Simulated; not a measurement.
# HoNb3I: what a guessed cell relaxes into, part 2 of 2

The task: take a trial cell of HoNb3I to zero force and stress.

DFT PBE, scalar-relativistic, plane waves, PAW; 4f electrons in the core of a trivalent norm-conserving potential.

## Step 4: Spin check on a coarse mesh

Contents of input.yaml:

```yaml
crystal:
  lattice:
    - [5.0680661806, 0.0, 0.0]
    - [0.0, 5.0680661806, 0.0]
    - [0.0, 0.0, 5.0680661806]
  atoms:
    - { symbol: Ho, position: [0.0, 0.0, 0.0] }
    - { symbol: Nb, position: [0.5, 0.0, 0.0], spin: 1.0 }
    - { symbol: Nb, position: [0.0, 0.5, 0.0], spin: 1.0 }
    - { symbol: Nb, position: [0.0, 0.0, 0.5], spin: 1.0 }
    - { symbol: I, position: [0.5, 0.5, 0.5] }
basis:
  ecutwfc: 690
kpoints:
  mp_grid: { grid: [4, 4, 4] }
hamiltonian:
  xc: pbe
  pseudopotentials:
    kind: paw
    paw: { Ho: "pseudopotentials/pbe/nc/lanthanide_3plus/Ho.nc.paw" }
scf:
  occupations: { method: gaussian, width: 0.1 }
  lower_state_search: "off"
output:
  forces: true
  stress: true
  eigenvalues: true
  populations: true
magnetization:
  spin_polarized: true
```

Started as:

```bash
> dft run input.yaml --threads 1 --pin off --max-ram 2560MiB --backend cpu --events-out ev --progress --plain --runs-dir out
```

The program printed (excerpt; [...] marks lines left out):

```text
[...]
SCF converged after 16 iterations
Magnetization: 0.0000 μB (33.5000 up, 33.5000 down)
Absolute magnetization: 0.0000 μB (∫|ρ↑−ρ↓|, with the PAW one-centre terms)
Spin contamination: 0.0000 ħ² per cell (⟨S²⟩ above its minimum at these occupations)
Per-site moments (μB) at R_I (Å): [(3.274038345868099e-7, 1.04528864974875), (4.351163909197053e-6, 1.04528864974875), (4.351163909069037e-6, 1.04528864974875), (4.351163908925501e-6, 1.04528864974875), (4.975829128166137e-7, 1.4782613850693422)]
Free energy (F): -22361.254630 eV
[...]
E sigma→0 (E₀):  -22361.235320 eV
Entropy (-TS):   -0.038619 eV (-7.724 meV/atom)
Fermi energy:    11.993536 eV
[...]
--- Forces (eV/Å), atoms counted from 1 ---
  atom   1  Ho    -0.00000000    -0.00000000    -0.00000000
  atom   2  Nb    -0.00000000    -0.00000000    -0.00000000
  atom   3  Nb     0.00000000     0.00000000     0.00000000
  atom   4  Nb     0.00000000     0.00000000     0.00000000
  atom   5  I      0.00000000    -0.00000000    -0.00000000
[...]
--- Stress (GPa, compression-positive) ---
       -0.142892       0.000000      -0.000000
       -0.000000      -0.142892       0.000000
        0.000000       0.000000      -0.142892
  P = ⅓ Tr σ = -0.1429 GPa (-1.429 kbar)
--- Band table (eV; the first three rows and the last of 20) ---
[...]
--- Löwdin populations: 5 sites ---
  site symbol       q [e]    m [muB]
     0     Ho     11.6851     0.0000
     1     Nb     12.7922     0.0000
     2     Nb     12.7922     0.0000
     3     Nb     12.7922     0.0000
     4      I     16.7177     0.0000
  spilling = 0.003293 (of n_electrons = 67.000000)
```

It took 30 s on 1 thread of Arm Neoverse V1, shared host; peak memory 0.58 GiB.

By site:

| atom | Löwdin electrons |
| --- | --- |
| Ho1 | 11.69 |
| Nb2 | 12.79 |
| Nb3 | 12.79 |
| Nb4 | 12.79 |
| I5 | 16.72 |

The Löwdin counts miss 0.22 of the 67 electrons, which the atomic orbitals do not span, so they are no charges.

The same cell is solved with trial moments on Nb. The largest site moment that stays is 0.00 μB and the cell's total 0.00 μB. The workflow keeps spin only above 0.25 μB on a site, so the next run goes without spin.

## Step 5: Final relaxation

The end of the coarse run is made exact in the group found at a tolerance of 0.06 Å and reduced to its primitive cell.

Contents of input.yaml:

```yaml
crystal:
  lattice:
    - [5.0680661806, 0.0, 0.0]
    - [0.0, 5.0680661806, 0.0]
    - [0.0, 0.0, 5.0680661806]
  atoms:
    - { symbol: Ho, position: [0.0, 0.0, 0.0] }
    - { symbol: Nb, position: [0.5, 0.0, 0.0] }
    - { symbol: Nb, position: [0.0, 0.5, 0.0] }
    - { symbol: Nb, position: [0.0, 0.0, 0.5] }
    - { symbol: I, position: [0.5, 0.5, 0.5] }
basis:
  ecutwfc: 690
kpoints:
  mp_grid: { grid: [8, 8, 8] }
hamiltonian:
  xc: pbe
  pseudopotentials:
    kind: paw
    paw: { Ho: "pseudopotentials/pbe/nc/lanthanide_3plus/Ho.nc.paw" }
scf:
  occupations: { method: gaussian, width: 0.1 }
output:
  forces: true
  stress: true
  eigenvalues: true
relax:
  adjacent_minimum: "off"
  f_tol: 0.01
  max_steps: 80
  cell: { stress_tol: 0.05 }
```

Started as:

```bash
> dft run input.yaml --threads 1 --pin off --max-ram 2560MiB --backend cpu --events-out ev --progress --plain --runs-dir out
```

The program printed:

```text
Warning: RAYON_NUM_THREADS=1 ignored (pool sized by the plan → 1); use --threads N
Ho: read from a norm-conserving record beside PAW files; such a site has no one-centre terms, and under a hybrid no exact exchange with its core (scaled_semilocal), whatever hamiltonian.pseudopotentials.frozen_core_exchange says
[... 10 set-up lines as earlier in the session ...]
Crystal: 5 atoms, lattice volume = 130.175 Å³
Basis set: ecut = 690 eV, 5377 PW (Γ), exchange–correlation on 90×90×90 points (8 copies of the dense FFT grid, shifted against one another)
Bands: 41, of which v1, the nominal top of the filled ones, is band 34 counted from 1 (33 counted from 0)
[... 1 set-up line as earlier in the session ...]
Space group: Pm-3m (ITA 221), of the structure as read, at distance tolerance 5.1e-5 Å
k-points: 35 of 512
[... 9 set-up lines as earlier in the session ...]
SCF iter   1: F=—  HF=-22384.773503 eV  |F-HF|=—  |Δ(HF+E_count)|=         —  Δρ=1.44e-1  dr2=1.19e2  ethr=3.10e-3  ⟨swp⟩=6.1  Hψ=5766  notcnv=0
preconditioner: auto → Kerker (q_TF=auto, 2.442 Å⁻¹)  [metal: Δε(μ)=0.031 eV  Ē_g=4.217 eV  σ=0.100 eV  W_gap=0.17  n_scr=26 (ndim 8)  ℏωp=16.3 eV  f_vac=0.000  D(μ)=6.38/eV (n_scr^D=56)]
SCF iter   2: F=—  HF=-22367.342722 eV  |F-HF|=—  |Δ(HF+E_count)|=    1.74e1  Δρ=6.97e-2  dr2=2.99e1  ethr=3.10e-3  ⟨swp⟩=3.6  Hψ=3498  notcnv=0  defer=58
SCF iter   3: F=—  HF=-22361.596636 eV  |F-HF|=—  |Δ(HF+E_count)|=    5.75e0  Δρ=1.82e-2  dr2=1.72e0  ethr=3.10e-3  ⟨swp⟩=4.9  Hψ=3652  notcnv=0  defer=52
SCF iter   4: F=—  HF=-22361.251811 eV  |F-HF|=—  |Δ(HF+E_count)|=   3.45e-1  Δρ=6.39e-3  dr2=1.17e-1  ethr=2.57e-3  ⟨swp⟩=3.2  Hψ=2514  notcnv=0  defer=49
SCF iter   5: F=—  HF=-22361.237787 eV  |F-HF|=—  |Δ(HF+E_count)|=   1.40e-2  Δρ=2.30e-3  dr2=8.71e-3  ethr=1.74e-4  ⟨swp⟩=2.1  Hψ=2227  notcnv=0  defer=53
SCF iter   6: F=—  HF=-22361.236955 eV  |F-HF|=—  |Δ(HF+E_count)|=   8.33e-4  Δρ=4.07e-4  dr2=1.90e-4  ethr=1.30e-5  ⟨swp⟩=2.3  Hψ=2653  notcnv=0  defer=48
SCF iter   7: F=—  HF=-22361.237026 eV  |F-HF|=—  |Δ(HF+E_count)|=   7.17e-5  Δρ=9.54e-5  dr2=1.32e-5  ethr=2.83e-7  ⟨swp⟩=2.6  Hψ=2530  notcnv=0  defer=48
SCF iter   8: F=—  HF=-22361.236953 eV  |F-HF|=—  |Δ(HF+E_count)|=   7.36e-5  Δρ=3.41e-5  dr2=2.04e-6  ethr=1.97e-8  ⟨swp⟩=2.3  Hψ=2462  notcnv=0  defer=48
SCF iter   9: F=—  HF=-22361.236953 eV  |F-HF|=—  |Δ(HF+E_count)|=   5.20e-7  Δρ=8.46e-6  dr2=1.39e-7  ethr=3.05e-9  ⟨swp⟩=2.0  Hψ=1838  notcnv=0  defer=48
SCF iter  10: F=-22361.236953 eV  HF=-22361.236953 eV  |F-HF|=1.34e-9  |Δ(HF+E_count)|=   2.91e-8  Δρ=2.04e-6  dr2=5.67e-9  ethr=1.49e-10  ⟨swp⟩=13.2  Hψ=7962  notcnv=0
SCF 1 converged in 10 iterations: F = -22361.236953 eV  dr2 = 5.67e-9
relax step   1: F+E_penalty+E_count = -22361.23695336 eV  Δ(F+E_penalty+E_count) = +0.000e0 eV  max|allowed force component| = 3.837e-28 eV/Å  Δτ_max = 0.0000 Å  P = -1.170 GPa  Ω = 130.175 Å³  (10 SCF iters, dr2 threshold 1.00e-7 eV, accepted)
Crystal: 5 atoms, lattice volume = 127.217 Å³
Basis set: ecut = 690 eV, 5257 PW (Γ), exchange–correlation on 90×90×90 points (8 copies of the dense FFT grid, shifted against one another)
[... 2 set-up lines as earlier in the session ...]
iter 1 solved again at ethr=1.03e-4 eV; its pass at ethr=3.10e-3 eV (dr2=6.88e-2 eV) is discarded
SCF iter   1: F=—  HF=-22361.263155 eV  |F-HF|=—  |Δ(HF+E_count)|=         —  Δρ=3.39e-3  dr2=6.95e-2  ethr=1.03e-4  ⟨swp⟩=2.0  Hψ=7041  notcnv=0
preconditioner: auto → Kerker (q_TF=auto, 2.452 Å⁻¹)  [metal: Δε(μ)=0.073 eV  Ē_g=4.092 eV  σ=0.100 eV  W_gap=0.37  n_scr=26 (ndim 8)  ℏωp=16.5 eV  f_vac=0.000  D(μ)=5.07/eV (n_scr^D=32)]
SCF iter   2: F=—  HF=-22361.253172 eV  |F-HF|=—  |Δ(HF+E_count)|=   9.98e-3  Δρ=2.15e-3  dr2=2.99e-2  ethr=1.03e-4  ⟨swp⟩=1.5  Hψ=1520  notcnv=0
SCF iter   3: F=—  HF=-22361.246284 eV  |F-HF|=—  |Δ(HF+E_count)|=   6.89e-3  Δρ=4.52e-4  dr2=3.98e-4  ethr=4.46e-5  ⟨swp⟩=2.1  Hψ=2002  notcnv=0
SCF iter   4: F=—  HF=-22361.246170 eV  |F-HF|=—  |Δ(HF+E_count)|=   1.14e-4  Δρ=1.43e-4  dr2=4.42e-5  ethr=5.95e-7  ⟨swp⟩=2.1  Hψ=2191  notcnv=0
SCF iter   5: F=—  HF=-22361.246163 eV  |F-HF|=—  |Δ(HF+E_count)|=   6.65e-6  Δρ=4.21e-5  dr2=3.14e-6  ethr=6.60e-8  ⟨swp⟩=2.2  Hψ=2463  notcnv=0
SCF iter   6: F=-22361.246163 eV  HF=-22361.246163 eV  |F-HF|=4.62e-9  |Δ(HF+E_count)|=   1.64e-7  Δρ=9.40e-6  dr2=1.21e-7  ethr=7.46e-10  ⟨swp⟩=8.3  Hψ=7036  notcnv=0
SCF 2 converged in 6 iterations: F = -22361.246163 eV  dr2 = 1.21e-7
relax step   2: F+E_penalty+E_count = -22361.24616341 eV  Δ(F+E_penalty+E_count) = -9.210e-3 eV  max|allowed force component| = 2.419e-29 eV/Å  Δτ_max = 0.0000 Å  P = +0.214 GPa  Ω = 127.217 Å³  energy of the carried Pulay correction = +4.602e-5 eV  (6 SCF iters, dr2 threshold 5.00e-7 eV, accepted)
Crystal: 5 atoms, lattice volume = 127.665 Å³
iter 1 solved again at ethr=2.34e-6 eV; its pass at ethr=3.10e-3 eV (dr2=1.57e-3 eV) is discarded
SCF iter   1: F=—  HF=-22361.246929 eV  |F-HF|=—  |Δ(HF+E_count)|=         —  Δρ=5.28e-4  dr2=1.68e-3  ethr=2.34e-6  ⟨swp⟩=2.8  Hψ=6696  notcnv=0
preconditioner: auto → Kerker (q_TF=auto, 2.450 Å⁻¹)  [metal: Δε(μ)=0.029 eV  Ē_g=4.101 eV  σ=0.100 eV  W_gap=0.16  n_scr=26 (ndim 8)  ℏωp=16.4 eV  f_vac=0.000  D(μ)=5.21/eV (n_scr^D=32)]
SCF iter   2: F=—  HF=-22361.246681 eV  |F-HF|=—  |Δ(HF+E_count)|=   2.48e-4  Δρ=3.32e-4  dr2=7.08e-4  ethr=2.34e-6  ⟨swp⟩=1.1  Hψ=1439  notcnv=0
SCF iter   3: F=—  HF=-22361.246524 eV  |F-HF|=—  |Δ(HF+E_count)|=   1.58e-4  Δρ=6.64e-5  dr2=1.17e-5  ethr=1.06e-6  ⟨swp⟩=2.0  Hψ=2058  notcnv=0
SCF iter   4: F=—  HF=-22361.246440 eV  |F-HF|=—  |Δ(HF+E_count)|=   8.36e-5  Δρ=2.28e-5  dr2=8.37e-7  ethr=1.75e-8  ⟨swp⟩=2.0  Hψ=2230  notcnv=0
iter 5 did not close the SCF: its close was put off for the readings that it lacked (scf_convergence_deferred on its scf_iter line)
SCF iter   5: F=-22361.246440 eV  HF=-22361.246440 eV  |F-HF|=7.60e-9  |Δ(HF+E_count)|=   6.27e-8  Δρ=5.94e-6  dr2=5.82e-8  ethr=1.25e-9  ⟨swp⟩=2.1  Hψ=2263  notcnv=0
SCF iter   6: F=-22361.246440 eV  HF=-22361.246440 eV  |F-HF|=5.02e-10  |Δ(HF+E_count)|=   9.23e-9  Δρ=1.32e-6  dr2=2.47e-9  ethr=8.69e-11  ⟨swp⟩=4.8  Hψ=6380  notcnv=0
SCF 3 converged in 6 iterations: F = -22361.246440 eV  dr2 = 2.47e-9
relax step   3: F+E_penalty+E_count = -22361.24643996 eV  Δ(F+E_penalty+E_count) = -2.766e-4 eV  max|allowed force component| = 1.162e-29 eV/Å  Δτ_max = 0.0000 Å  P = -0.010 GPa  Ω = 127.665 Å³  energy of the carried Pulay correction = +3.898e-5 eV  (6 SCF iters, dr2 threshold 1.14e-7 eV, accepted)
[... 1 set-up line as earlier in the session ...]
iter 1 solved again at ethr=1.84e-8 eV; its pass at ethr=3.10e-3 eV (dr2=1.23e-5 eV) is discarded
SCF iter   1: F=—  HF=-22361.246485 eV  |F-HF|=—  |Δ(HF+E_count)|=         —  Δρ=5.48e-6  dr2=5.14e-9  ethr=1.84e-8  ⟨swp⟩=4.7  Hψ=11602  notcnv=0
preconditioner: auto → Kerker (q_TF=auto, 2.450 Å⁻¹)  [metal: Δε(μ)=0.023 eV  Ē_g=4.097 eV  σ=0.100 eV  W_gap=0.13  n_scr=26 (ndim 8)  ℏωp=16.4 eV  f_vac=0.000  D(μ)=5.19/eV (n_scr^D=32)]
SCF iter   2: F=—  HF=-22361.246407 eV  |F-HF|=—  |Δ(HF+E_count)|=   7.80e-5  Δρ=2.87e-6  dr2=1.34e-9  ethr=7.68e-12  ⟨swp⟩=3.6  Hψ=3515  notcnv=0
SCF iter   3: F=—  HF=-22361.246407 eV  |F-HF|=—  |Δ(HF+E_count)|=   4.22e-9  Δρ=3.27e-7  dr2=8.90e-11  ethr=2.01e-12  ⟨swp⟩=2.0  Hψ=2485  notcnv=0
iter 4 did not close the SCF: its close was put off for the readings that it lacked (scf_convergence_deferred on its scf_iter line)
SCF iter   4: F=-22361.246407 eV  HF=-22361.246407 eV  |F-HF|=0.00e0  |Δ(HF+E_count)|=  5.82e-11  Δρ=1.03e-7  dr2=1.17e-11  ethr=1.00e-12  ⟨swp⟩=1.0  Hψ=1435  notcnv=0
iter 5 did not close the SCF: its close was put off for the readings that it lacked (scf_convergence_deferred on its scf_iter line)
SCF iter   5: F=-22361.246407 eV  HF=-22361.246407 eV  |F-HF|=0.00e0  |Δ(HF+E_count)|=  7.28e-12  Δρ=1.81e-8  dr2=7.97e-13  ethr=1.00e-12  ⟨swp⟩=1.3  Hψ=1450  notcnv=0
iter 6 did not close the SCF: its close was put off for the readings that it lacked (scf_convergence_deferred on its scf_iter line)
SCF iter   6: F=-22361.246407 eV  HF=-22361.246407 eV  |F-HF|=3.64e-12  |Δ(HF+E_count)|=    0.00e0  Δρ=8.25e-9  dr2=1.18e-13  ethr=1.00e-12  ⟨swp⟩=1.5  Hψ=1465  notcnv=0
iter 7 did not close the SCF: its close was put off for the readings that it lacked (scf_convergence_deferred on its scf_iter line)
SCF iter   7: F=-22361.246407 eV  HF=-22361.246407 eV  |F-HF|=1.46e-11  |Δ(HF+E_count)|=  1.09e-11  Δρ=2.65e-9  dr2=5.45e-15  ethr=1.00e-12  ⟨swp⟩=2.0  Hψ=1675  notcnv=0
SCF iter   8: F=-22361.246407 eV  HF=-22361.246407 eV  |F-HF|=7.28e-12  |Δ(HF+E_count)|=  7.28e-12  Δρ=3.62e-10  dr2=1.16e-16  ethr=1.00e-12  ⟨swp⟩=3.1  Hψ=3864  notcnv=0
SCF 4 converged in 8 iterations: F = -22361.246407 eV  dr2 = 1.16e-16
relax step   4: F+E_penalty+E_count = -22361.24640678 eV  Δ(F+E_penalty+E_count) = +3.318e-5 eV  max|allowed force component| = 5.864e-30 eV/Å  Δτ_max = 0.0000 Å  P = -0.011 GPa  Ω = 127.665 Å³  stress off target by 1.09e-2 GPa  SCF on the basis re-selected at this cell (its energy is not comparable with the rows above)  (8 SCF iters)
basis re-selected at this cell: Δ(F+E_penalty+E_count) = +3.318e-5 eV, ΔP = -0.001 GPa vs the last step (what re-selecting the basis moved, of the pressure what is left beyond the Pulay correction that the steps carried, after the strain that the cell walked since its last selection, with what the two solves' SCF thresholds leave and, on support functions, any second-order correction that the steps lacked; it is no measure of the basis error at this ecutwfc). This SCF's stress stands 1.09e-2 GPa from its target on what of the cell is left free (relax.cell.stress_tol is 5.00e-2 GPa) and its largest allowed force component is 5.86e-30 eV/Å (relax.f_tol is 1.00e-2 eV/Å): within both
SCF converged after 8 iterations
Free energy (F): -22361.246407 eV
Harris-Foulkes:  -22361.246407 eV  (|F-HF|=7.28e-12)
Internal energy: -22361.220435 eV  (E = F + TS)
E sigma→0 (E₀):  -22361.233421 eV
Entropy (-TS):   -0.025972 eV (-5.194 meV/atom)
Fermi energy:    12.381178 eV
--- Per-component energies (eV) ---
  E_band       = -839.786178
  E_kinetic    = 1674.726036
  E_local      = -5141.512933  (includes V_loc(G=0)·N_el)
  E_nonlocal   = 290.002922
  E_hartree    = 2020.031188
  E_xc         = -953.786321
  E_vxc        = -968.259734  (∫ρ·V_xc dr)
  E_paw        = -14034.829751  (= ΣΔE_a)
  E_vpaw       = -734.804831  (= ΣTr[D̂ρ^β])
  E_aug_tail   = -0.000013  (compensation charges beyond the density's cutoff)
  E_ewald      = -6215.851563
  E_smearing   = -0.025972  (= −TS)
  E_closure    = -0.000000  (closes the sum)
  Σ components = -22361.246407   (vs F -22361.246407, Δ=0.00e0)
--- Forces (eV/Å), atoms counted from 1 ---
  atom   1  Ho     0.00000000    -0.00000000    -0.00000000
  atom   2  Nb    -0.00000000    -0.00000000    -0.00000000
  atom   3  Nb     0.00000000    -0.00000000     0.00000000
  atom   4  Nb     0.00000000     0.00000000     0.00000000
  atom   5  I      0.00000000    -0.00000000     0.00000000
  max |Σ_I F_I| component: 1.38e-29 eV/Å
--- Stress (GPa, compression-positive) ---
       -0.010858      -0.000000      -0.000000
       -0.000000      -0.010858      -0.000000
       -0.000000      -0.000000      -0.010858
  P = ⅓ Tr σ = -0.0109 GPa (-0.109 kbar)
--- Band table (eV; the first three rows and the last of 35) ---
  k-point 0: bands = ["-42.8281", "-42.7896", "-42.7896", "-34.9062", "-34.3042", "-34.3042", "-34.3042", "-34.3034", "-34.3034", "-19.1708", "-19.1708", "-19.1708", "-18.8886", "-18.8886", "-18.8886", "-18.8662", "-18.8662", "-18.8662", "-9.8048", "-9.8048", "-9.8048", "-1.6436", "8.4816", "8.4816", "8.4816", "8.9010", "9.1918", "9.1918", "9.1918", "10.2118", "10.2118", "10.8904", "10.8904", "11.6017", "12.8492", "12.8492", "12.8492", "14.4836", "14.5182", "14.5182", "14.5182"]
  k-point 1: bands = ["-42.8266", "-42.7904", "-42.7896", "-34.9095", "-34.3042", "-34.3042", "-34.3042", "-34.3034", "-34.3034", "-19.1676", "-19.1676", "-19.1382", "-18.8897", "-18.8897", "-18.8888", "-18.8683", "-18.8683", "-18.8672", "-9.8858", "-9.8072", "-9.8072", "-1.6309", "7.9883", "8.3756", "8.3756", "9.2142", "9.3308", "9.4089", "9.4089", "10.2658", "10.4212", "10.9394", "11.1381", "11.7066", "12.7868", "12.9463", "12.9463", "14.2081", "14.2081", "14.3561", "14.5185"]
  k-point 2: bands = ["-42.8226", "-42.7928", "-42.7896", "-34.9174", "-34.3042", "-34.3042", "-34.3042", "-34.3034", "-34.3033", "-19.1596", "-19.1596", "-19.0569", "-18.8933", "-18.8933", "-18.8892", "-18.8725", "-18.8725", "-18.8705", "-10.0801", "-9.8128", "-9.8128", "-1.5999", "7.4030", "8.2123", "8.2123", "9.2707", "9.8287", "9.9032", "9.9032", "10.3807", "10.8117", "11.1133", "11.8530", "11.9895", "12.6368", "13.1469", "13.1469", "13.5641", "13.5641", "13.9828", "14.5193"]
  k-point 34: bands = ["-42.7978", "-42.7978", "-42.7978", "-34.9736", "-34.3042", "-34.3042", "-34.3042", "-34.3033", "-34.3033", "-18.9643", "-18.9643", "-18.9643", "-18.8933", "-18.8933", "-18.8904", "-18.8406", "-18.8406", "-18.8406", "-10.3887", "-10.3887", "-10.3887", "-1.5087", "7.8314", "7.8314", "7.8314", "10.4884", "10.4884", "10.4884", "11.8632", "11.9599", "11.9599", "11.9599", "13.4083", "13.4083", "13.5017", "13.6526", "13.6526", "13.6526", "14.0704", "14.0704", "14.0704"]
--- Relaxed structure (3 steps of the walk, 3 accepted, 1 SCFs on fresh bases) ---
  F+E_penalty+E_count = -22361.24640678 eV   max|allowed force component| = 5.864e-30 eV/Å   (the final SCF, on the basis selected at the relaxed cell)
  cell:  # Å, volume = 127.6654 Å³
    - [5.03528910519336, -1.316052128664611e-33, 5.7777898331617076e-34]
    - [-2.8888949165808538e-34, 5.03528910519336, 0.0]
    - [-6.419766481290786e-35, 0.0, 5.03528910519336]
  atoms:
    - { symbol: Ho, position: [-1.9317316576192e-34, 6.143540025865185e-35, 1.1400383553139611e-35] }
    - { symbol: Nb, position: [0.5, -4.623488885449722e-35, -7.600255702114202e-36] }
    - { symbol: Nb, position: [9.658658288071962e-35, 0.5, -7.600255702114195e-36] }
    - { symbol: Nb, position: [9.658658288070344e-35, -1.7733929971556012e-35, 0.5] }
    - { symbol: I, position: [0.5, 0.5, 0.5] }
```

It took 1.9 min on 1 thread of Arm Neoverse V1, shared host; peak memory 0.61 GiB.

Step by step:

| step | E - E(step 1) (eV/cell) | largest force component (eV/Å) | pressure (GPa) | volume (Å³) |
| --- | --- | --- | --- | --- |
| 1 | 0.0000 | 0.0000 | -1.17 | 130.17 |
| 2 | -0.0092 | 0.0000 | 0.21 | 127.22 |
| 3 | -0.0095 | 0.0000 | -0.01 | 127.67 |
| 4 | -0.0095 | 0.0000 | -0.01 | 127.67 |

Step 1 is the start. Step 4 repeats the geometry before it on a plane-wave basis chosen anew for that cell, so its energy need not be comparable with the rows above.

|  | before | after | change |
| --- | --- | --- | --- |
| a (Å) | 5.068 | 5.035 | -0.6 % |
| b (Å) | 5.068 | 5.035 | -0.6 % |
| c (Å) | 5.068 | 5.035 | -0.6 % |
| volume (Å³/atom) | 26.03 | 25.53 | -1.9 % |
| shortest distance (Å) | 2.534 | 2.518 | -0.6 % |
| space group (0.01 Å) | Pm-3m | Pm-3m | same |

Forces and stress were held to the start's 48 operations: a distortion of lower symmetry was not tested.

## Step 6: Summary of results

This closing draws on all 2 parts. Changes of volume or cell count from the first structure of part 1.

| quantity | value |
| --- | --- |
| symmetry at the end (tolerance 0.05 Å) | space group Pm-3m (No. 221) |
| conventional cell | a = 5.035 Å, b = 5.035 Å, c = 5.035 Å, α = 90.00°, β = 90.00°, γ = 90.00° |
| volume | 25.53 Å³/atom |
| energy over the elements | +1.98 eV/atom |
| gap on the mesh | none (metal) |

The space group Pm-3m (No. 221) is kept, and the volume per atom grows by 10.2 % from the first guess. The formation energy is positive, so the separate elements lie lower. No finished test with a distortion of lower symmetry is shown, so the end may be a saddle point. The runs treat Ho, I without spin-orbit coupling. A spin-polarised run here lost its starting moments, which speaks against magnetism, though one start doesn't rule it out. The lanthanide's 4f electrons sit in the core of its potential, so it is trivalent by construction and shows no f bands or moments. Other magnetic orders were not searched.

